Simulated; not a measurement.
**BH₆NSSi: a spread of methods and bases**

Aim: run BH₆NSSi under a spread of inputs, and see what each costs and gives.

Computed with an electronic-structure code, Gaussian basis. Level: the settings change from run to run.

## Step 1: The geometry

An earlier PBE0-D4 in a triple-zeta def2 set relaxation fixed the geometry.

SMILES `[SiH3]NBS`, 10 atoms, charge 0, spin multiplicity 1.

Atoms are counted from 1 here; the program's logs count them from 0.

Bond lengths: Si1–N2 1.741 Å, Si1–H5 1.487 Å, Si1–H6 1.480 Å, Si1–H7 1.487 Å, N2–B3 1.405 Å, N2–H8 1.012 Å, B3–S4 1.812 Å, B3–H9 1.194 Å, S4–H10 1.340 Å. Angles: N2–Si1–H5 110.5°, N2–Si1–H6 107.5°, N2–Si1–H7 110.6°, H5–Si1–H6 110.3°, H5–Si1–H7 107.7°, H6–Si1–H7 110.2°, Si1–N2–B3 126.0°, Si1–N2–H8 116.6°, B3–N2–H8 117.4°, N2–B3–S4 120.2°, N2–B3–H9 120.1°, S4–B3–H9 119.7°, B3–S4–H10 96.5°.

## Step 2: r2SCANh/6-31G*

Options: density fitting with cc-pVTZ-jkfit, a grid of angular degree 23, D4 dispersion.

Contents of in.yaml:

```yaml
crystal:
  periodic: [false, false, false]
  atoms:
    - {symbol: Si, position_ang: [-1.508809, 0.158475, -0.769531]}
    - {symbol: N, position_ang: [0.092281, -0.417590, -0.401939]}
    - {symbol: B, position_ang: [0.920608, 0.049230, 0.632196]}
    - {symbol: S, position_ang: [2.568357, -0.666176, 0.872667]}
    - {symbol: H, position_ang: [-2.495718, -0.950065, -0.679404]}
    - {symbol: H, position_ang: [-1.836207, 1.217506, 0.211748]}
    - {symbol: H, position_ang: [-1.564697, 0.703185, -2.152021]}
    - {symbol: H, position_ang: [0.454767, -1.155767, -0.991185]}
    - {symbol: H, position_ang: [0.541381, 0.919325, 1.356462]}
    - {symbol: H, position_ang: [2.911236, 0.090676, 1.923907]}
basis:
  gaussian: {orbitals: "6-31G*", fitting: {mean_field: cc-pVTZ-jkfit}, final_grid: {core_spheres: 8, valence_spheres: 7, degree: 23}}
hamiltonian: {xc: {name: r2SCANh}, dispersion: d4}
```

Run with:

```
$ dft run in.yaml --threads 2 --pin off --events-out ev --progress --plain --max-ram 4352MiB
```

The log of the run:

```text
Functional definition: r2SCANh
  name "r2SCANh"
  cite "Bursch, Neugebauer, Ehlert & Grimme, J. Chem. Phys. 156, 134105 (2022) doi:10.1063/5.0086040"
  cite "Furness, Kaplan, Ning, Perdew & Sun, J. Phys. Chem. Lett. 11, 8208 (2020) doi:10.1021/acs.jpclett.0c02405"
  cite "Furness, Kaplan, Ning, Perdew & Sun, J. Phys. Chem. Lett. 11, 9248 (2020) doi:10.1021/acs.jpclett.0c03077"
  parent r2scan
  parameter a = 0.1
  parameter k0 = 0.174
  parameter k1 = 0.065
  parameter a1 = 4.9479
  exchange = (1 - a)*r2scan_x(k0 = k0, k1 = k1, a1 = a1) + a*exact_x
  correlation = r2scan_c
580 factors; integrals over basis functions are off by at most 1.6e-1 eV
mean field evaluation 1: about -20970.2033 eV, gradient 4.9e1 eV
mean field evaluation 2: about -20961.1311 eV, gradient 7.7e1 eV
mean field evaluation 4: about -20975.1113 eV, gradient 2.4e0 eV
mean field evaluation 8: about -20975.1251 eV, gradient 3.8e-2 eV
mean field -20975.12509161 eV, -770.8216296661 hartree, gradient 8.4e-6 eV, S^2 0.000000; 0 other end points of the search recorded, 0 dependent functions left out
reference -20975.12510063 eV, -770.8216299978 hartree; 24, 24 occupied and 56, 56 virtual orbitals, 580 factors
Total energy: -20975.17947225 eV, -770.8236281179 hartree
```

Wall time 1.2 s (2 threads of Arm Neoverse V1, shared host).

## Step 3: wB97M-V/6-31G*

This run has multiplicity 3.

in.yaml: that of step 2 with these lines changed.

```diff
@@ -14,3 +14,4 @@
 basis:
-  gaussian: {orbitals: "6-31G*", fitting: {mean_field: cc-pVTZ-jkfit}, final_grid: {core_spheres: 8, valence_spheres: 7, degree: 23}}
-hamiltonian: {xc: {name: r2SCANh}, dispersion: d4}
+  gaussian: {orbitals: "6-31G*"}
+magnetization: {spin_polarized: true, initial_magnetization: 2}
+hamiltonian: {xc: {name: wB97M-V}}
```

The command is unchanged.

The log of the run, shortened:

```text
Functional definition: wB97M-V
  name "wB97M-V"
  cite "Mardirossian & Head-Gordon, J. Chem. Phys. 144, 214110 (2016) doi:10.1063/1.4952647"
  cite "Becke, J. Chem. Phys. 107, 8554 (1997) doi:10.1063/1.475007"
  cite "Vydrov & Van Voorhis, J. Chem. Phys. 133, 244103 (2010) doi:10.1063/1.3521275"
  # Of w^i u^j: cxij and so on, Table III.
[...]
  gx(w, u) = 1 - cx + cx01*u + cx10*w
  gss(w, u) = css00 + css04*u^4 + css10*w + css20*w^2 + css43*w^4*u^3
  gos(w, u) = cos00 + cos10*w + (cos20 + cos21*u)*w^2 + (cos60 + cos61*u)*w^6
[...]
      + integral(e_c_pw_mod_opposite_spin*gos(b97_w_opposite, b97_u_opposite)) + vv10(b, c)
802 factors; integrals over basis functions are off by at most 8.9e-4 eV
245 factors; integrals over basis functions are off by at most 4.0e-6 eV
[...]
mean field -20969.54770429 eV, -770.6166644628 hartree, gradient 1.8e-5 eV, S^2 2.004644; 6 other end points of the search recorded, 0 dependent functions left out
reference -20969.54774691 eV, -770.6166660290 hartree; 25, 23 occupied and 55, 57 virtual orbitals, 802 factors
Total energy: -20969.54774691 eV, -770.6166660290 hartree
```

Wall time 27 s (2 threads of Arm Neoverse V1, shared host).

⟨S²⟩ 2.005.

## Step 4: wB97X/def2-SVP

Options: unrestricted orbitals, relativity set to scalar.

in.yaml: that of step 3 with these lines changed.

```diff
@@ -14,4 +14,5 @@
 basis:
-  gaussian: {orbitals: "6-31G*"}
-magnetization: {spin_polarized: true, initial_magnetization: 2}
-hamiltonian: {xc: {name: wB97M-V}}
+  gaussian: {orbitals: def2-SVP}
+magnetization: {spin_polarized: true, initial_magnetization: 0}
+hamiltonian: {xc: {name: wB97X}, pseudopotentials: {relativity: scalar}}
+output: {forces: true}
```

The command is unchanged.

The log of the run, shortened:

```text
Functional definition: wB97X
  name "wB97X"
  cite "Chai & Head-Gordon, J. Chem. Phys. 128, 084106 (2008) doi:10.1063/1.2834918"
  cite "Becke, J. Chem. Phys. 107, 8554 (1997) doi:10.1063/1.475007"
[...]
  # The coefficients of nought are those of the uniform gas.
[...]
      + exact_x_lr(omega)
[...]
      + integral(e_c_pw_opposite_spin*poly(b97_u_opposite, 1, cos1, cos2, cos3, cos4))
922 factors; integrals over basis functions are off by at most 1.2e-3 eV
318 factors; integrals over basis functions are off by at most 1.0e-5 eV
[...]
mean field -21012.99874901 eV, -772.2134609039 hartree, gradient 3.4e-5 eV, S^2 0.000000; 0 other end points of the search recorded, 0 dependent functions left out
[...]
reference -21012.99871884 eV, -772.2134597952 hartree; 24, 24 occupied and 70, 70 virtual orbitals, 922 factors
Total energy: -21012.99871884 eV, -772.2134597952 hartree
Relativity: scalar
Atom 0 at    -1.508809     0.158475    -0.769531 Å, force    -0.265119     0.075809    -0.082624 eV/Å
Atom 1 at     0.092281    -0.417590    -0.401939 Å, force     0.094082    -0.009412     0.048459 eV/Å
Atom 2 at     0.920608     0.049230     0.632196 Å, force     0.188655    -0.154882    -0.052795 eV/Å
Atom 3 at     2.568357    -0.666176     0.872667 Å, force     0.063331    -0.067827    -0.035517 eV/Å
Atom 4 at    -2.495718    -0.950065    -0.679404 Å, force    -0.075342    -0.056227     0.002951 eV/Å
Atom 5 at    -1.836207     1.217506     0.211748 Å, force    -0.042799     0.074445     0.056205 eV/Å
Atom 6 at    -1.564697     0.703185    -2.152021 Å, force    -0.021113     0.039416    -0.082321 eV/Å
Atom 7 at     0.454767    -1.155767    -0.991185 Å, force     0.118458    -0.187550    -0.133296 eV/Å
Atom 8 at     0.541381     0.919325     1.356462 Å, force    -0.105322     0.251966     0.212701 eV/Å
Atom 9 at     2.911236     0.090676     1.923907 Å, force     0.045169     0.034262     0.066238 eV/Å
Dipole moment:    -0.136724     0.014381    -0.069689 e Å
```

Wall time 9 s (2 threads of Arm Neoverse V1, shared host).

Largest force 0.346 eV/Å, dipole 0.74 D, ⟨S²⟩ 0.000.

## Step 5: PBE0/def2-mTZVP

Options: density fitting with cc-pVTZ-jkfit, D4 dispersion.

in.yaml: that of step 4 with these lines changed.

```diff
@@ -14,5 +14,4 @@
 basis:
-  gaussian: {orbitals: def2-SVP}
-magnetization: {spin_polarized: true, initial_magnetization: 0}
-hamiltonian: {xc: {name: wB97X}, pseudopotentials: {relativity: scalar}}
+  gaussian: {orbitals: def2-mTZVP, fitting: {mean_field: cc-pVTZ-jkfit}}
+hamiltonian: {xc: {name: PBE0}, dispersion: d4}
 output: {forces: true}
```

Same command.

The log of the run, shortened:

```text
Functional definition: PBE0
  name "PBE0"
  cite "Adamo & Barone, J. Chem. Phys. 110, 6158 (1999) doi:10.1063/1.478522"
  cite "Perdew, Burke & Ernzerhof, Phys. Rev. Lett. 77, 3865 (1996) doi:10.1103/PhysRevLett.77.3865"
  parent pbe
[...]
580 factors; integrals over basis functions are off by at most 2.4e-1 eV
[...]
mean field -20970.11550046 eV, -770.6375305873 hartree, gradient 6.1e-5 eV, S^2 0.000000; 0 other end points of the search recorded, 0 dependent functions left out
[...]
reference -20970.11553345 eV, -770.6375317995 hartree; 24, 24 occupied and 76, 76 virtual orbitals, 580 factors
Total energy: -20970.29112564 eV, -770.6439846933 hartree
Atom 0 at    -1.508809     0.158475    -0.769531 Å, force    -0.145989     0.027671    -0.060475 eV/Å
Atom 1 at     0.092281    -0.417590    -0.401939 Å, force     0.120591     0.032759     0.110535 eV/Å
Atom 2 at     0.920608     0.049230     0.632196 Å, force    -0.082855     0.057531     0.012247 eV/Å
Atom 3 at     2.568357    -0.666176     0.872667 Å, force     0.040576    -0.166976    -0.159369 eV/Å
Atom 4 at    -2.495718    -0.950065    -0.679404 Å, force    -0.021663    -0.002308     0.000448 eV/Å
Atom 5 at    -1.836207     1.217506     0.211748 Å, force    -0.010419     0.015973     0.010879 eV/Å
Atom 6 at    -1.564697     0.703185    -2.152021 Å, force    -0.013520     0.011663    -0.011910 eV/Å
Atom 7 at     0.454767    -1.155767    -0.991185 Å, force     0.029694    -0.082122    -0.071904 eV/Å
Atom 8 at     0.541381     0.919325     1.356462 Å, force     0.012030    -0.026483    -0.021614 eV/Å
Atom 9 at     2.911236     0.090676     1.923907 Å, force     0.071556     0.132293     0.191162 eV/Å
Dipole moment:    -0.149766     0.026365    -0.064756 e Å
```

It took 1.5 s on 2 threads of Arm Neoverse V1, shared host.

Largest force 0.243 eV/Å, dipole 0.79 D.

## Step 6: wPBEh/cc-pVTZ-DK

This run has high accuracy.

in.yaml: that of step 5 with these lines changed.

```diff
@@ -14,4 +14,4 @@
 basis:
-  gaussian: {orbitals: def2-mTZVP, fitting: {mean_field: cc-pVTZ-jkfit}}
-hamiltonian: {xc: {name: PBE0}, dispersion: d4}
-output: {forces: true}
+  gaussian: {orbitals: cc-pVTZ-DK}
+hamiltonian: {xc: {name: wPBEh}}
+accuracy: high
```

Launched as before.

The log of the run, shortened:

```text
Functional definition: wPBEh
  name "wPBEh"
  cite "Heyd, Scuseria & Ernzerhof, J. Chem. Phys. 118, 8207 (2003) doi:10.1063/1.1564060"
  cite "Krukau, Vydrov, Izmaylov & Scuseria, J. Chem. Phys. 125, 224106 (2006) doi:10.1063/1.2404663"
  cite "Heyd & Scuseria, J. Chem. Phys. 120, 7274 (2004) doi:10.1063/1.1668634"
  cite "Ernzerhof & Perdew, J. Chem. Phys. 109, 3313 (1998) doi:10.1063/1.476928"
  cite "Perdew, Burke & Ernzerhof, Phys. Rev. Lett. 77, 3865 (1996) doi:10.1103/PhysRevLett.77.3865"
  parent pbe
[...]
3776 factors; integrals over basis functions are off by at most 1.6e-8 eV
118 factors; integrals over basis functions are off by at most 1.0e-9 eV
[...]
mean field -21019.30078329 eV, -772.4450563920 hartree, gradient 8.0e-8 eV, S^2 0.000000; 0 other end points of the search recorded, 0 dependent functions left out
reference -21019.30078746 eV, -772.4450565455 hartree; 24, 24 occupied and 188, 188 virtual orbitals, 3776 factors
Total energy: -21019.30078746 eV, -772.4450565455 hartree
Relativity: scalar
```

Wall time 21 s (2 threads of Arm Neoverse V1, shared host); peak memory 1.3 GiB.

[end of part 1 of 2]
